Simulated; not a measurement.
**RhPb: one candidate structure**

Where does RhPb go from the start given, structure reported for this formula (P6/mmm, No. 191)?

Program: an electronic-structure code. Level of theory: DFT PBE, scalar-relativistic, plane waves, PAW. These are calculated values, not measurements.

### 1 Starting point

Symmetry: P6/mmm, No. 191, hexagonal system. The conventional cell has a = 5.678 Å, b = 5.678 Å, c = 4.428 Å, α = 90.00°, β = 90.00°, γ = 120.00°. Around Rh (site symmetry mmm) lie 6 Pb at 2.75 to 2.84 Å and 4 Rh at 2.84 Å. Pb (site symmetry -6m2) has 6 Rh at 2.75 Å as nearest neighbours. Around Pb (site symmetry 6/mmm) lie 6 Rh at 2.84 Å.

Coordinates:

```xyz
6
Lattice="5.6780 0.0000 0.0000 -2.8390 4.9173 0.0000 0.0000 0.0000 4.4280" Properties=species:S:1:pos:R:3 pbc="T T T"
Rh    2.8390    0.0000    0.0000
Rh    1.4195    2.4586    0.0000
Rh   -1.4195    2.4586    0.0000
Pb    0.0000    3.2782    2.2140
Pb    2.8390    1.6391    2.2140
Pb    0.0000    0.0000    0.0000
```

### 2 Probe: one point at the start

Input file input.yaml:

```yaml
crystal:
  lattice:
    - [5.6779990289, 0.0, 0.0]
    - [-2.8389995144, 4.9172914017, 0.0]
    - [0.0, 0.0, 4.428]
  atoms:
    - { symbol: Rh, position: [0.5, 0.0, 0.0] }
    - { symbol: Rh, position: [0.5, 0.5, 0.0] }
    - { symbol: Rh, position: [0.0, 0.5, 0.0] }
    - { symbol: Pb, position: [0.3333333333, 0.6666666667, 0.5] }
    - { symbol: Pb, position: [0.6666666667, 0.3333333333, 0.5] }
    - { symbol: Pb, position: [0.0, 0.0, 0.0] }
basis:
  ecutwfc: 420
kpoints:
  mp_grid: { grid: [6, 6, 4] }
hamiltonian:
  xc: pbe
scf:
  occupations: { method: gaussian, width: 0.1 }
  lower_state_search: "off"
output:
  forces: true
  stress: true
  eigenvalues: true
```

The run is started by

```sh
> dft run input.yaml --threads 1 --pin off --max-ram 2560MiB --backend cpu --events-out ev --progress --plain --runs-dir out
```

Output (excerpt; [...] marks lines left out):

```text
[...]
SCF converged after 8 iterations
Free energy (F): -54928.258467 eV
[...]
E sigma→0 (E₀):  -54928.251181 eV
Entropy (-TS):   -0.014572 eV (-2.429 meV/atom)
Fermi energy:    15.665409 eV
[...]
--- Forces (eV/Å), atoms counted from 1 ---
  atom   1  Rh    -0.00000000     0.00000000    -0.00000000
  atom   2  Rh     0.00000000     0.00000000     0.00000000
  atom   3  Rh     0.00000000    -0.00000000     0.00000000
  atom   4  Pb     0.00000000    -0.00000000     0.00000000
  atom   5  Pb     0.00000000     0.00000000    -0.00000000
  atom   6  Pb     0.00000000     0.00000000     0.00000000
[...]
--- Stress (GPa, compression-positive) ---
        5.664437       0.000000      -0.000000
        0.000000       5.664437       0.000000
       -0.000000       0.000000       5.869497
  P = ⅓ Tr σ = 5.7328 GPa (57.328 kbar)
--- Band table (eV; the first three rows and the last of 21) ---
[...]
```

It took 4.3 s on 1 thread of Intel Xeon 6975P-C (Granite Rapids), shared host; peak memory 0.46 GiB.

From the probe: pressure 5.7 GPa, largest force 0.00 eV/Å, gap on this mesh none (metal). Stress or forces are large, so a loose relaxation on a coarse mesh comes first.

### 3 Rough relaxation on the coarse mesh

Edit input.yaml of step 2 so:

```diff
@@ -25 +25,6 @@
   eigenvalues: true
+relax:
+  adjacent_minimum: "off"
+  f_tol: 0.04
+  max_steps: 70
+  cell: { stress_tol: 0.4 }
```

The run is started by

```sh
> dft run input.yaml --threads 1 --pin off --max-ram 2560MiB --backend cpu --events-out ev --progress --plain --runs-dir out
```

Output:

```text
Warning: RAYON_NUM_THREADS=1 ignored (pool sized by the plan → 1); use --threads N
Engine: dft, x86_64-unknown-linux-gnu
Pseudopotentials: kind: paw
Pseudopotential: Rh, paw, valence charge 17, recommended cutoff 420 eV (normal), Rh.paw
Pseudopotential: Pb, paw, valence charge 14, recommended cutoff 420 eV (normal), Pb.paw
Functional definition: PBE
  parameter kappa = 0.804
  parameter beta = 0.06672455060314922
  exchange = pbe_x(kappa = kappa, mu = beta*pi^2/3)
  correlation = pbe_c(beta = beta)
Crystal: 6 atoms, lattice volume = 123.631 Å³
Basis set: ecut = 420 eV, 2391 PW (Γ), exchange–correlation on 80×80×60 points (8 copies of the dense FFT grid, shifted against one another)
Bands: 56, of which v1, the nominal top of the filled ones, is band 47 counted from 1 (46 counted from 0)
Symmetry: 24 space group operations
Space group: P6/mmm (ITA 191), of the structure as read, at distance tolerance 5.0e-5 Å
k-points: 21 of 144
Non-local potential: Rh, projectors of the file, l = 0: 3, l = 1: 2, l = 2: 2, l = 3: 1
Non-local potential: Pb, projectors of the file, l = 0: 2, l = 1: 2, l = 2: 2, l = 3: 2
PAW form: soft (Blöchl's): semilocal exchange-correlation on the pseudo side does not see the compensation charge
PAW one-centre angular grid: Rh, 590 points (default); XC on 64 Gauss nodes
PAW one-centre angular grid: Pb, 590 points (default); XC on 64 Gauss nodes
Initial density: superposition of atomic densities (neutral atoms: chi_scale 0, normalization atom), corrected by the library's trained network
Initial wavefunctions: pseudopotential atomic-orbital guess
Functional: x = pbe(κ = 0.804, μ = 0.2195149727645171), c = pbe(β = 0.06672455060314922)
SCF iter   1: F=—  HF=-54928.259106 eV  |F-HF|=—  |Δ(HF+E_count)|=         —  Δρ=5.01e-3  dr2=1.41e-2  ethr=1.77e-3  ⟨swp⟩=8.4  Hψ=5099  notcnv=0  defer=4
preconditioner: auto → LDOS  [metal: Δε(μ)=0.018 eV  Ē_g=12.786 eV  σ=0.100 eV  W_gap=0.10  n_scr=32 (ndim 8)  ℏωp=27.7 eV  f_vac=0.034  D(μ)=2.89/eV (n_scr^D=20)  β→1.0]
SCF iter   2: F=—  HF=-54928.260031 eV  |F-HF|=—  |Δ(HF+E_count)|=   9.24e-4  Δρ=2.64e-3  dr2=8.39e-3  ethr=1.51e-5  ⟨swp⟩=2.1  Hψ=2339  notcnv=0  defer=5
SCF iter   3: F=—  HF=-54928.258611 eV  |F-HF|=—  |Δ(HF+E_count)|=   1.42e-3  Δρ=7.16e-4  dr2=6.48e-4  ethr=9.02e-6  ⟨swp⟩=2.0  Hψ=1451  notcnv=0  defer=5
SCF iter   4: F=—  HF=-54928.258535 eV  |F-HF|=—  |Δ(HF+E_count)|=   7.53e-5  Δρ=3.28e-4  dr2=2.32e-4  ethr=6.97e-7  ⟨swp⟩=2.1  Hψ=1931  notcnv=0  defer=5
SCF iter   5: F=—  HF=-54928.258511 eV  |F-HF|=—  |Δ(HF+E_count)|=   2.46e-5  Δρ=1.42e-4  dr2=4.22e-5  ethr=2.50e-7  ⟨swp⟩=1.7  Hψ=1184  notcnv=0  defer=5
SCF iter   6: F=—  HF=-54928.258468 eV  |F-HF|=—  |Δ(HF+E_count)|=   4.29e-5  Δρ=3.78e-5  dr2=5.41e-6  ethr=4.53e-8  ⟨swp⟩=2.3  Hψ=1513  notcnv=0  defer=5
SCF iter   7: F=—  HF=-54928.258467 eV  |F-HF|=—  |Δ(HF+E_count)|=   6.20e-7  Δρ=9.54e-6  dr2=1.81e-7  ethr=5.82e-9  ⟨swp⟩=2.0  Hψ=1650  notcnv=0  defer=5
SCF iter   8: F=-54928.258467 eV  HF=-54928.258467 eV  |F-HF|=6.77e-9  |Δ(HF+E_count)|=   1.30e-7  Δρ=3.78e-6  dr2=2.22e-8  ethr=1.08e-10  ⟨swp⟩=11.1  Hψ=5584  notcnv=0
SCF 1 converged in 8 iterations: F = -54928.258467 eV  dr2 = 2.22e-8
relax step   1: F+E_penalty+E_count = -54928.25846732 eV  Δ(F+E_penalty+E_count) = +0.000e0 eV  max|allowed force component| = 4.626e-17 eV/Å  Δτ_max = 0.0000 Å  P = +5.733 GPa  Ω = 123.631 Å³  (8 SCF iters, dr2 threshold 1.00e-7 eV, accepted)
Crystal: 6 atoms, lattice volume = 139.079 Å³
Basis set: ecut = 420 eV, 2727 PW (Γ), exchange–correlation on 80×80×60 points (8 copies of the dense FFT grid, shifted against one another)
Initial density: handed on by an earlier stage of this run
Initial wavefunctions: those handed on with the density
iter 1 solved again at ethr=5.60e-5 eV; its pass at ethr=3.10e-3 eV (dr2=5.21e-2 eV) is discarded
SCF iter   1: F=—  HF=-54928.157780 eV  |F-HF|=—  |Δ(HF+E_count)|=         —  Δρ=6.03e-3  dr2=5.29e-2  ethr=5.60e-5  ⟨swp⟩=1.9  Hψ=6290  notcnv=0
preconditioner: auto → LDOS  [metal: Δε(μ)=0.018 eV  Ē_g=12.155 eV  σ=0.100 eV  W_gap=0.10  n_scr=44 (ndim 8)  ℏωp=26.2 eV  f_vac=0.053  D(μ)=2.97/eV (n_scr^D=20)  β→1.0]
SCF iter   2: F=—  HF=-54928.153771 eV  |F-HF|=—  |Δ(HF+E_count)|=   4.01e-3  Δρ=5.36e-3  dr2=4.03e-2  ethr=5.60e-5  ⟨swp⟩=2.0  Hψ=2347  notcnv=0
SCF iter   3: F=—  HF=-54928.145444 eV  |F-HF|=—  |Δ(HF+E_count)|=   8.33e-3  Δρ=1.25e-3  dr2=2.35e-3  ethr=4.34e-5  ⟨swp⟩=2.0  Hψ=2125  notcnv=0
SCF iter   4: F=—  HF=-54928.145166 eV  |F-HF|=—  |Δ(HF+E_count)|=   2.78e-4  Δρ=4.35e-4  dr2=7.19e-4  ethr=2.52e-6  ⟨swp⟩=2.0  Hψ=1594  notcnv=0
SCF iter   5: F=—  HF=-54928.145103 eV  |F-HF|=—  |Δ(HF+E_count)|=   6.30e-5  Δρ=2.04e-4  dr2=1.04e-4  ethr=7.73e-7  ⟨swp⟩=1.3  Hψ=1215  notcnv=0
SCF iter   6: F=—  HF=-54928.144951 eV  |F-HF|=—  |Δ(HF+E_count)|=   1.52e-4  Δρ=6.13e-5  dr2=9.87e-6  ethr=1.12e-7  ⟨swp⟩=2.0  Hψ=1713  notcnv=0
SCF iter   7: F=-54928.144952 eV  HF=-54928.144951 eV  |F-HF|=2.68e-7  |Δ(HF+E_count)|=   1.16e-7  Δρ=1.31e-5  dr2=2.79e-7  ethr=6.45e-10  ⟨swp⟩=7.0  Hψ=5713  notcnv=0
SCF 2 converged in 7 iterations: F = -54928.144952 eV  dr2 = 2.79e-7
relax step   2: F+E_penalty+E_count = -54928.14495161 eV  Δ(F+E_penalty+E_count) = +1.135e-1 eV  max|allowed force component| = 6.785e-17 eV/Å  Δτ_max = 0.0000 Å  P = -6.448 GPa  Ω = 139.079 Å³  energy of the carried Pulay correction = -4.668e-3 eV  (7 SCF iters, dr2 threshold 6.00e-7 eV, rejected (line search))
Crystal: 6 atoms, lattice volume = 130.447 Å³
Basis set: ecut = 420 eV, 2595 PW (Γ), exchange–correlation on 80×80×60 points (8 copies of the dense FFT grid, shifted against one another)
iter 1 solved again at ethr=1.46e-5 eV; its pass at ethr=3.10e-3 eV (dr2=1.36e-2 eV) is discarded
SCF iter   1: F=—  HF=-54928.358930 eV  |F-HF|=—  |Δ(HF+E_count)|=         —  Δρ=3.35e-3  dr2=1.54e-2  ethr=1.46e-5  ⟨swp⟩=2.5  Hψ=6533  notcnv=0
preconditioner: auto → LDOS  [metal: Δε(μ)=0.043 eV  Ē_g=12.471 eV  σ=0.100 eV  W_gap=0.24  n_scr=32 (ndim 8)  ℏωp=27.0 eV  f_vac=0.037  D(μ)=2.87/eV (n_scr^D=20)  β→1.0]
SCF iter   2: F=—  HF=-54928.357563 eV  |F-HF|=—  |Δ(HF+E_count)|=   1.37e-3  Δρ=3.06e-3  dr2=1.19e-2  ethr=1.46e-5  ⟨swp⟩=2.0  Hψ=2212  notcnv=0
SCF iter   3: F=—  HF=-54928.354841 eV  |F-HF|=—  |Δ(HF+E_count)|=   2.72e-3  Δρ=6.21e-4  dr2=5.47e-4  ethr=1.28e-5  ⟨swp⟩=2.0  Hψ=2127  notcnv=0
SCF iter   4: F=—  HF=-54928.354773 eV  |F-HF|=—  |Δ(HF+E_count)|=   6.73e-5  Δρ=2.49e-4  dr2=2.05e-4  ethr=5.88e-7  ⟨swp⟩=2.1  Hψ=1777  notcnv=0
SCF iter   5: F=—  HF=-54928.354750 eV  |F-HF|=—  |Δ(HF+E_count)|=   2.36e-5  Δρ=9.98e-5  dr2=2.47e-5  ethr=2.21e-7  ⟨swp⟩=1.3  Hψ=1210  notcnv=0
SCF iter   6: F=—  HF=-54928.354642 eV  |F-HF|=—  |Δ(HF+E_count)|=   1.08e-4  Δρ=3.06e-5  dr2=2.32e-6  ethr=2.66e-8  ⟨swp⟩=2.0  Hψ=1746  notcnv=0
SCF iter   7: F=—  HF=-54928.354647 eV  |F-HF|=—  |Δ(HF+E_count)|=   5.35e-6  Δρ=6.93e-6  dr2=6.72e-8  ethr=2.49e-9  ⟨swp⟩=2.1  Hψ=1654  notcnv=0
SCF iter   8: F=—  HF=-54928.354647 eV  |F-HF|=—  |Δ(HF+E_count)|=   8.32e-8  Δρ=2.69e-6  dr2=1.11e-8  ethr=7.23e-11  ⟨swp⟩=2.0  Hψ=1883  notcnv=0
SCF iter   9: F=-54928.354647 eV  HF=-54928.354647 eV  |F-HF|=3.13e-10  |Δ(HF+E_count)|=  8.22e-10  Δρ=6.58e-7  dr2=4.22e-10  ethr=4.13e-12  ⟨swp⟩=6.3  Hψ=4962  notcnv=0
SCF 3 converged in 9 iterations: F = -54928.354647 eV  dr2 = 4.22e-10
relax step   3: F+E_penalty+E_count = -54928.35464707 eV  Δ(F+E_penalty+E_count) = -9.618e-2 eV  max|allowed force component| = 1.789e-16 eV/Å  Δτ_max = 0.0000 Å  P = -0.752 GPa  Ω = 130.447 Å³  energy of the carried Pulay correction = -2.127e-3 eV  (9 SCF iters, accepted)
Crystal: 6 atoms, lattice volume = 129.552 Å³
Basis set: ecut = 420 eV, 2571 PW (Γ), exchange–correlation on 80×80×60 points (8 copies of the dense FFT grid, shifted against one another)
iter 1 solved again at ethr=2.59e-7 eV; its pass at ethr=3.10e-3 eV (dr2=2.41e-4 eV) is discarded
SCF iter   1: F=—  HF=-54928.357393 eV  |F-HF|=—  |Δ(HF+E_count)|=         —  Δρ=3.73e-4  dr2=2.26e-4  ethr=2.59e-7  ⟨swp⟩=3.0  Hψ=5596  notcnv=0
preconditioner: auto → LDOS  [metal: Δε(μ)=0.032 eV  Ē_g=12.515 eV  σ=0.100 eV  W_gap=0.18  n_scr=32 (ndim 8)  ℏωp=27.1 eV  f_vac=0.041  D(μ)=2.91/eV (n_scr^D=20)  β→1.0]
SCF iter   2: F=—  HF=-54928.357267 eV  |F-HF|=—  |Δ(HF+E_count)|=   1.26e-4  Δρ=3.03e-4  dr2=1.12e-4  ethr=2.43e-7  ⟨swp⟩=2.0  Hψ=2160  notcnv=0
SCF iter   3: F=—  HF=-54928.357239 eV  |F-HF|=—  |Δ(HF+E_count)|=   2.86e-5  Δρ=7.46e-5  dr2=8.22e-6  ethr=1.20e-7  ⟨swp⟩=2.0  Hψ=2096  notcnv=0
SCF iter   4: F=—  HF=-54928.357237 eV  |F-HF|=—  |Δ(HF+E_count)|=   1.19e-6  Δρ=3.38e-5  dr2=3.53e-6  ethr=8.84e-9  ⟨swp⟩=2.4  Hψ=2000  notcnv=0
SCF iter   5: F=-54928.357237 eV  HF=-54928.357237 eV  |F-HF|=1.50e-7  |Δ(HF+E_count)|=   3.64e-7  Δρ=1.24e-5  dr2=3.67e-7  ethr=6.45e-10  ⟨swp⟩=5.1  Hψ=4818  notcnv=0
SCF 4 converged in 5 iterations: F = -54928.357237 eV  dr2 = 3.67e-7
relax step   4: F+E_penalty+E_count = -54928.35723694 eV  Δ(F+E_penalty+E_count) = -2.590e-3 eV  max|allowed force component| = 1.187e-16 eV/Å  Δτ_max = 0.0000 Å  P = -0.013 GPa  Ω = 129.552 Å³  energy of the carried Pulay correction = -1.852e-3 eV  (5 SCF iters, dr2 threshold 6.00e-7 eV, accepted)
Basis set: ecut = 420 eV, 2571 PW (Γ), exchange–correlation on 80×80×64 points (8 copies of the dense FFT grid, shifted against one another)
Initial wavefunctions: pseudopotential atomic-orbital guess (no wavefunctions were taken with the density)
iter 1 solved again at ethr=1.16e-7 eV; its pass at ethr=3.10e-3 eV (dr2=1.08e-4 eV) is discarded
SCF iter   1: F=—  HF=-54928.355951 eV  |F-HF|=—  |Δ(HF+E_count)|=         —  Δρ=4.61e-4  dr2=1.39e-5  ethr=1.16e-7  ⟨swp⟩=3.8  Hψ=8264  notcnv=0
preconditioner: auto → LDOS  [metal: Δε(μ)=0.032 eV  Ē_g=12.516 eV  σ=0.100 eV  W_gap=0.18  n_scr=32 (ndim 8)  ℏωp=27.1 eV  f_vac=0.041  D(μ)=2.91/eV (n_scr^D=20)  β→1.0]
SCF iter   2: F=—  HF=-54928.358968 eV  |F-HF|=—  |Δ(HF+E_count)|=   3.02e-3  Δρ=2.47e-5  dr2=9.14e-7  ethr=1.49e-8  ⟨swp⟩=2.4  Hψ=1796  notcnv=0
SCF iter   3: F=—  HF=-54928.358966 eV  |F-HF|=—  |Δ(HF+E_count)|=   2.24e-6  Δρ=1.14e-5  dr2=2.42e-7  ethr=9.82e-10  ⟨swp⟩=2.2  Hψ=1881  notcnv=0
SCF iter   4: F=—  HF=-54928.358966 eV  |F-HF|=—  |Δ(HF+E_count)|=   2.97e-8  Δρ=5.40e-6  dr2=5.32e-8  ethr=2.60e-10  ⟨swp⟩=2.0  Hψ=1902  notcnv=0
SCF iter   5: F=—  HF=-54928.358966 eV  |F-HF|=—  |Δ(HF+E_count)|=   1.30e-7  Δρ=3.12e-6  dr2=2.03e-8  ethr=5.73e-11  ⟨swp⟩=2.9  Hψ=2189  notcnv=0
SCF iter   6: F=-54928.358966 eV  HF=-54928.358966 eV  |F-HF|=1.22e-9  |Δ(HF+E_count)|=  2.98e-10  Δρ=9.72e-7  dr2=1.15e-9  ethr=4.13e-12  ⟨swp⟩=5.3  Hψ=4884  notcnv=0
SCF 5 converged in 6 iterations: F = -54928.358966 eV  dr2 = 1.15e-9
relax step   5: F+E_penalty+E_count = -54928.35896624 eV  Δ(F+E_penalty+E_count) = -1.729e-3 eV  max|allowed force component| = 1.342e-16 eV/Å  Δτ_max = 0.0000 Å  P = -0.020 GPa  Ω = 129.552 Å³  stress off target by 3.58e-2 GPa  SCF on the basis re-selected at this cell (its energy is not comparable with the rows above)  (6 SCF iters)
basis re-selected at this cell: Δ(F+E_penalty+E_count) = -1.729e-3 eV, ΔP = -0.007 GPa vs the last step (what re-selecting the basis moved, of the pressure what is left beyond the Pulay correction that the steps carried, after the strain that the cell walked since its last selection, with what the two solves' SCF thresholds leave and, on support functions, any second-order correction that the steps lacked; it is no measure of the basis error at this ecutwfc). The dense FFT grid was sized anew with the basis: this SCF ran on 40×40×32 points, the steps before it on 40×40×30, so part of this shift can come from that change (see relax.cell in the input reference). This SCF's stress stands 3.58e-2 GPa from its target on what of the cell is left free (relax.cell.stress_tol is 4.00e-1 GPa) and its largest allowed force component is 1.34e-16 eV/Å (relax.f_tol is 4.00e-2 eV/Å): within both
SCF converged after 6 iterations
Free energy (F): -54928.358966 eV
Harris-Foulkes:  -54928.358966 eV  (|F-HF|=1.22e-9)
Internal energy: -54928.344379 eV  (E = F + TS)
E sigma→0 (E₀):  -54928.351672 eV
Entropy (-TS):   -0.014588 eV (-2.431 meV/atom)
Fermi energy:    14.750032 eV
--- Per-component energies (eV) ---
  E_band       = -571.992460
  E_kinetic    = 2601.695117
  E_local      = -10110.952913  (includes V_loc(G=0)·N_el)
  E_nonlocal   = 2125.198236
  E_hartree    = 3944.970588
  E_xc         = -1324.554449
  E_vxc        = -1229.665854  (∫ρ·V_xc dr)
  E_paw        = -41996.589767  (= ΣΔE_a)
  E_vpaw       = -1848.210495  (= ΣTr[D̂ρ^β])
  E_aug_tail   = 0.002747  (compensation charges beyond the density's cutoff)
  E_ewald      = -10168.113938
  E_smearing   = -0.014588  (= −TS)
  E_closure    = -0.000000  (closes the sum)
  Σ components = -54928.358966   (vs F -54928.358966, Δ=0.00e0)
--- Forces (eV/Å), atoms counted from 1 ---
  atom   1  Rh    -0.00000000     0.00000000     0.00000000
  atom   2  Rh     0.00000000     0.00000000     0.00000000
  atom   3  Rh     0.00000000     0.00000000     0.00000000
  atom   4  Pb    -0.00000000    -0.00000000    -0.00000000
  atom   5  Pb     0.00000000     0.00000000     0.00000000
  atom   6  Pb     0.00000000    -0.00000000     0.00000000
  max |Σ_I F_I| component: 1.85e-17 eV/Å
--- Stress (GPa, compression-positive) ---
       -0.035773      -0.000000       0.000000
       -0.000000      -0.035773       0.000000
        0.000000       0.000000       0.012674
  P = ⅓ Tr σ = -0.0196 GPa (-0.196 kbar)
--- Band table (eV; the first three rows and the last of 21) ---
  k-point 0: bands = ["-63.3088", "-63.2853", "-63.2853", "-31.4253", "-31.2832", "-31.2657", "-31.2657", "-31.2546", "-31.2546", "-31.1326", "-31.1326", "-31.1075", "-2.4417", "-2.4042", "-2.4042", "-2.3627", "-2.3481", "-2.3481", "-2.3124", "-2.3124", "-2.2624", "-2.2624", "-2.2284", "-2.2284", "-2.2271", "-2.2271", "-2.1736", "3.3889", "6.0240", "7.5247", "10.1198", "10.5230", "10.5230", "10.6522", "11.6477", "11.6477", "12.3209", "12.3209", "12.7934", "12.7934", "12.9572", "13.6628", "13.7386", "13.7386", "13.7632", "13.7632", "14.4601", "15.1776", "16.5146", "16.5146", "17.5708", "18.2441", "18.9620", "18.9620", "19.7134", "21.0504"]
  k-point 1: bands = ["-63.3088", "-63.2853", "-63.2853", "-31.4245", "-31.2846", "-31.2658", "-31.2658", "-31.2545", "-31.2545", "-31.1327", "-31.1327", "-31.1075", "-2.4258", "-2.3982", "-2.3982", "-2.3535", "-2.3535", "-2.3535", "-2.3535", "-2.3399", "-2.2563", "-2.2563", "-2.2169", "-2.2169", "-2.2130", "-2.2130", "-2.1844", "3.8455", "5.9170", "7.0134", "9.9029", "11.0455", "11.0455", "11.4092", "11.7712", "11.7712", "11.7746", "11.7746", "12.0494", "13.4165", "13.4165", "13.6214", "13.7130", "13.7130", "13.7488", "13.7488", "14.5737", "15.1784", "15.4402", "15.4402", "15.9013", "17.2965", "18.6699", "18.6699", "20.3206", "20.3206"]
  k-point 2: bands = ["-63.3087", "-63.2853", "-63.2853", "-31.4238", "-31.2859", "-31.2659", "-31.2659", "-31.2544", "-31.2544", "-31.1327", "-31.1327", "-31.1075", "-2.4112", "-2.3913", "-2.3913", "-2.3882", "-2.3882", "-2.3633", "-2.3633", "-2.3159", "-2.2288", "-2.2288", "-2.2224", "-2.2224", "-2.2060", "-2.2060", "-2.1953", "4.7015", "5.3977", "6.6739", "9.0960", "11.3894", "11.3894", "11.4671", "11.4671", "11.7680", "13.0617", "13.0617", "13.2912", "13.2912", "13.5039", "13.5807", "13.5991", "13.5991", "13.8183", "13.8183", "13.9074", "13.9074", "14.1929", "14.7053", "15.1791", "15.2511", "18.2666", "18.2666", "19.8448", "19.8448"]
  k-point 20: bands = ["-63.2970", "-63.2970", "-63.2853", "-31.3175", "-31.3175", "-31.2702", "-31.2702", "-31.2545", "-31.2037", "-31.1963", "-31.1487", "-31.1487", "-2.4957", "-2.4027", "-2.3938", "-2.3938", "-2.3749", "-2.3239", "-2.3239", "-2.3045", "-2.3045", "-2.2127", "-2.1946", "-2.1946", "-2.1837", "-2.1837", "-2.1505", "5.6217", "5.6217", "6.1214", "10.0453", "10.0453", "10.1277", "11.2912", "11.2912", "11.8031", "11.9091", "11.9091", "12.4266", "12.4266", "12.9076", "13.1968", "13.4106", "13.4106", "13.5036", "13.5036", "14.0051", "14.0730", "15.8900", "17.4107", "17.4107", "18.5618", "18.7294", "18.7294", "21.1326", "23.4542"]
--- Relaxed structure (4 steps of the walk, 3 accepted, 1 SCFs on fresh bases) ---
  F+E_penalty+E_count = -54928.35896624 eV   max|allowed force component| = 1.342e-16 eV/Å   (the final SCF, on the basis selected at the relaxed cell)
  cell:  # Å, volume = 129.5523 Å³
    - [5.762773210249172, -2.929860272655542e-11, -3.3849743375966175e-18]
    - [-2.8813866050992125, 4.990707996338834, 1.6924871687834038e-18]
    - [-2.6397796636762568e-18, -6.562183838339216e-34, 4.50455079720383]
  atoms:
    - { symbol: Rh, position: [0.49999999999999994, -8.077935669463161e-28, 0.0] }
    - { symbol: Rh, position: [0.49999999999999994, 0.5, 0.0] }
    - { symbol: Rh, position: [-2.7755575615628914e-17, 0.49999999999999994, 4.81482486096809e-35] }
    - { symbol: Pb, position: [0.33333333333333326, 0.6666666666666666, 0.5] }
    - { symbol: Pb, position: [0.6666666666666667, 0.3333333333333333, 0.5] }
    - { symbol: Pb, position: [-1.325767494218516e-35, -1.55033982609212e-35, 5.795634610449096e-70] }
```

It took 24 s on 1 thread of Intel Xeon 6975P-C (Granite Rapids), shared host; peak memory 0.48 GiB.

The steps of the relaxation:

```
step  energy from step 1 (eV/cell)  largest force component (eV/Å)  pressure (GPa)  volume (Å³)
   1                        0.0000                          0.0000            5.73       123.63
   2                        0.1135                          0.0000           -6.45       139.08
   3                       -0.0962                          0.0000           -0.75       130.45
   4                       -0.0988                          0.0000           -0.01       129.55
   5                       -0.1005                          0.0000           -0.02       129.55
```

Step 1 is the start. Step 5 repeats the geometry before it on a plane-wave basis chosen anew for that cell, so its energy need not be comparable with the rows above. Step 2 was tried and not accepted.

|  | before | after | change |
| --- | --- | --- | --- |
| a (Å) | 5.678 | 5.763 | +1.5 % |
| b (Å) | 5.678 | 5.763 | +1.5 % |
| c (Å) | 4.428 | 4.505 | +1.7 % |
| volume (Å³/atom) | 20.61 | 21.59 | +4.8 % |
| shortest distance (Å) | 2.755 | 2.800 | +1.6 % |
| space group (0.01 Å) | P6/mmm | P6/mmm | same |

Forces and stress were held to the start's 24 operations: a distortion of lower symmetry was not tested.

(Part 1 of 2 ends here.)
